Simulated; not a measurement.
# C₄H₂F₂Sn: single points with varied inputs, part 2 of 2

Gaussian basis; the settings change from run to run. Earlier steps stand in the parts before.

## Step 9: BHLYP/x2c-TZVPPall

Set apart from the defaults: atoms shaken by 0.15 Å, D3(BJ) with three-body dispersion.

in.yaml reads:

```yaml
crystal:
  periodic: [false, false, false]
  atoms:
    - {symbol: C, position_ang: [1.116747, -2.464749, 0.053235]}
    - {symbol: C, position_ang: [0.965520, -1.659263, -0.336489]}
    - {symbol: Sn, position_ang: [0.075042, 0.358606, -0.787670]}
    - {symbol: F, position_ang: [-0.839733, 0.173110, -2.376719]}
    - {symbol: F, position_ang: [1.674151, 1.570468, -1.447236]}
    - {symbol: C, position_ang: [-1.154181, 1.439070, 0.468155]}
    - {symbol: C, position_ang: [-1.307667, 1.593852, 1.734083]}
    - {symbol: H, position_ang: [1.598598, -3.589650, 0.213796]}
    - {symbol: H, position_ang: [-1.648179, 2.488268, 2.413099]}
basis:
  gaussian: {orbitals: x2c-TZVPPall}
hamiltonian: {xc: {name: BHLYP}, dispersion: d3bjatm}
output: {forces: true}
```

Launch:

```console
$ dft run in.yaml --threads 4 --pin off --events-out ev --progress --plain --max-ram 11315MiB
```

Output:

```text
Functional definition: BHLYP
  name "BHLYP"
  cite "Becke, J. Chem. Phys. 98, 1372 (1993) doi:10.1063/1.464304"
  cite "Becke, Phys. Rev. A 38, 3098 (1988) doi:10.1103/PhysRevA.38.3098"
  cite "Lee, Yang & Parr, Phys. Rev. B 37, 785 (1988) doi:10.1103/PhysRevB.37.785"
  parameter a = 0.5
  exchange = (1 - a)*b88_x + a*exact_x
  correlation = lyp_c
2080 factors; their error is unknown
mean field evaluation 1: about -177665.1439 eV, gradient 9.0e1 eV
mean field evaluation 2: about -177658.7936 eV, gradient 1.1e2 eV
mean field evaluation 4: about -177680.7940 eV, gradient 9.6e0 eV
mean field evaluation 8: about -177680.9852 eV, gradient 2.3e-1 eV
mean field evaluation 16: about -177681.9195 eV, gradient 5.0e-3 eV
mean field -177681.91952486 eV, -6529.6901054077 hartree, gradient 7.8e-5 eV, S^2 0.000000; 0 other end points of the search recorded, 0 dependent functions left out
the calculation of the forces begins
reference -177681.91971267 eV, -6529.6901123097 hartree; 47, 47 occupied and 227, 227 virtual orbitals, 2080 factors
Total energy: -177682.24063188 eV, -6529.7019058731 hartree
Relativity: scalar
Atom 0 at     1.116747    -2.464749     0.053235 Å, force    16.356224   -72.837959    31.542368 eV/Å
Atom 1 at     0.965520    -1.659263    -0.336489 Å, force   -15.411980    71.247745   -31.800658 eV/Å
Atom 2 at     0.075042     0.358606    -0.787670 Å, force     4.237490    -0.203493    -0.224019 eV/Å
Atom 3 at    -0.839733     0.173110    -2.376719 Å, force    -0.715678    -0.182172    -1.130132 eV/Å
Atom 4 at     1.674151     1.570468    -1.447236 Å, force    -2.568153    -1.867382     1.242438 eV/Å
Atom 5 at    -1.154181     1.439070     0.468155 Å, force     0.143119    -0.522932     5.690666 eV/Å
Atom 6 at    -1.307667     1.593852     1.734083 Å, force    -0.711565     3.137474    -4.479720 eV/Å
Atom 7 at     1.598598    -3.589650     0.213796 Å, force    -2.259224     4.059282     0.160614 eV/Å
Atom 8 at    -1.648179     2.488268     2.413099 Å, force     0.929767    -2.830564    -1.001556 eV/Å
Dipole moment:    -0.326474    -0.313336     0.916724 e Å
```

Wall time 3.6 s (4 threads of AMD EPYC 9R45, shared host); peak memory 1.1 GiB.

Largest force 81.042 eV/Å, dipole 4.91 D.

## Step 10: wB97X/def2-TZVPP

This run has coordinates scaled by 0.96.

in.yaml reads:

```yaml
crystal:
  periodic: [false, false, false]
  atoms:
    - {symbol: C, position_ang: [1.117702, -2.556662, -0.078678]}
    - {symbol: C, position_ang: [0.768748, -1.482181, -0.322223]}
    - {symbol: Sn, position_ang: [0.170506, 0.343830, -0.719764]}
    - {symbol: F, position_ang: [-0.832196, 0.310011, -2.239903]}
    - {symbol: F, position_ang: [1.621609, 1.342485, -1.182624]}
    - {symbol: C, position_ang: [-0.830383, 1.300626, 0.670580]}
    - {symbol: C, position_ang: [-1.418574, 1.856046, 1.495896]}
    - {symbol: H, position_ang: [1.427807, -3.509115, 0.134729]}
    - {symbol: H, position_ang: [-1.940163, 2.350415, 2.225572]}
basis:
  gaussian: {orbitals: def2-TZVPP}
hamiltonian: {xc: {name: wB97X}}
output: {forces: true}
```

Same command.

Output:

```text
Functional definition: wB97X
  name "wB97X"
  cite "Chai & Head-Gordon, J. Chem. Phys. 128, 084106 (2008) doi:10.1063/1.2834918"
  cite "Becke, J. Chem. Phys. 107, 8554 (1997) doi:10.1063/1.475007"
  parameter omega = 0.3/bohr
  parameter cx = 0.157706
  parameter cx1 = 0.726479
  parameter cx2 = 1.04760
  parameter cx3 = -5.70635
  parameter cx4 = 13.2794
  parameter css1 = -4.33879
  parameter css2 = 18.2308
  parameter css3 = -31.7430
  parameter css4 = 17.2901
  parameter cos1 = 2.37031
  parameter cos2 = -11.3995
  parameter cos3 = 6.58405
  parameter cos4 = -3.78132
  # The coefficients of nought are those of the uniform gas.
  exchange = spin_sum(e_x_unif_sr(omega)*poly(b97_u_x, 1 - cx, cx1, cx2, cx3, cx4)) + cx*exact_x_sr(omega)
      + exact_x_lr(omega)
  correlation = spin_sum(e_c_pw_same_spin*poly(b97_u_same, 1, css1, css2, css3, css4))
      + integral(e_c_pw_opposite_spin*poly(b97_u_opposite, 1, cos1, cos2, cos3, cos4))
1582 factors; their error is unknown
331 factors; integrals over basis functions are off by at most 1.0e-5 eV
mean field evaluation 1: about -15437.0611 eV, gradient 7.0e1 eV
mean field evaluation 2: about -15439.0328 eV, gradient 6.9e1 eV
mean field evaluation 4: about -15445.5469 eV, gradient 2.3e0 eV
mean field evaluation 8: about -15445.5483 eV, gradient 5.9e-2 eV
mean field evaluation 16: about -15445.6048 eV, gradient 5.8e-5 eV
mean field -15445.60478400 eV, -567.6155064049 hartree, gradient 3.2e-5 eV, S^2 0.000000; 0 other end points of the search recorded, 0 dependent functions left out
the calculation of the forces begins
reference -15445.60474270 eV, -567.6155048875 hartree; 33, 33 occupied and 231, 231 virtual orbitals, 1582 factors
Total energy: -15445.60474270 eV, -567.6155048875 hartree
Atom 0 at     1.117702    -2.556662    -0.078678 Å, force     1.090427    -3.369774     0.770725 eV/Å
Atom 1 at     0.768748    -1.482181    -0.322223 Å, force    -0.981475     3.073749    -0.740681 eV/Å
Atom 2 at     0.170506     0.343830    -0.719764 Å, force    -0.258361    -0.553650     1.136979 eV/Å
Atom 3 at    -0.832196     0.310011    -2.239903 Å, force    -1.517271    -0.035231    -2.344834 eV/Å
Atom 4 at     1.621609     1.342485    -1.182624 Å, force     2.215516     1.536596    -0.738745 eV/Å
Atom 5 at    -0.830383     1.300626     0.670580 Å, force     1.679612    -1.553541    -2.392286 eV/Å
Atom 6 at    -1.418574     1.856046     1.495896 Å, force    -1.844307     1.735624     2.592253 eV/Å
Atom 7 at     1.427807    -3.509115     0.134729 Å, force     0.565971    -1.735351     0.387745 eV/Å
Atom 8 at    -1.940163     2.350415     2.225572 Å, force    -0.950111     0.901577     1.328845 eV/Å
Dipole moment:    -0.154972    -0.333754     0.686181 e Å
```

Wall time 4.3 s (4 threads of AMD EPYC 9R45, shared host); peak memory 1 GiB.

Largest force 3.625 eV/Å, dipole 3.74 D.

## Step 11: All runs side by side

| level | charge | multiplicity | geometry | functions | energy (eV) | time |
| --- | --- | --- | --- | --- | --- | --- |
| revPBE/def2-mTZVP | 0 | 1 | shaken | 156 | -15443.511 | 0.7 s |
| HSE06/def2-SVPD | -1 | 2 | relaxed | 174 | -15425.163 | 26 s |
| B2PLYP/x2c-TZVPPall | 0 | 1 | relaxed, point charge | 274 | -177675.135 | 32 s |
| r2SCAN0/def2-SVP | 0 | 3 | relaxed, point charge | 120 | -15425.230 | 11 s |
| RPA/def2-TZVP | 0 | 1 | shaken | 248 | -15390.003 | 2.9 s |
| PBE0/ANO-RCC-VTZP | 0 | 3 | relaxed | 276 | -177669.274 | 32 s |
| B97M-V/def2-TZVPP | 0 | 1 | scaled | 264 | -15445.130 | 19 s |
| BHLYP/x2c-TZVPPall | 0 | 1 | shaken | 274 | -177682.241 | 3.6 s |
| wB97X/def2-TZVPP | 0 | 1 | scaled | 264 | -15445.605 | 4.3 s |

## Step 12: Results

The summary covers parts 1 to 2.

| quantity | value |
| --- | --- |
| runs | 9 |
| quickest | revPBE/def2-mTZVP, 0.7 s |
| slowest | B2PLYP/x2c-TZVPPall, 32 s |

The runs differ in state or geometry as well as level, so their energies can't be set against each other. B2PLYP/x2c-TZVPPall took 46 times as long as revPBE/def2-mTZVP. The jobs differ in tasks and options as well as level.
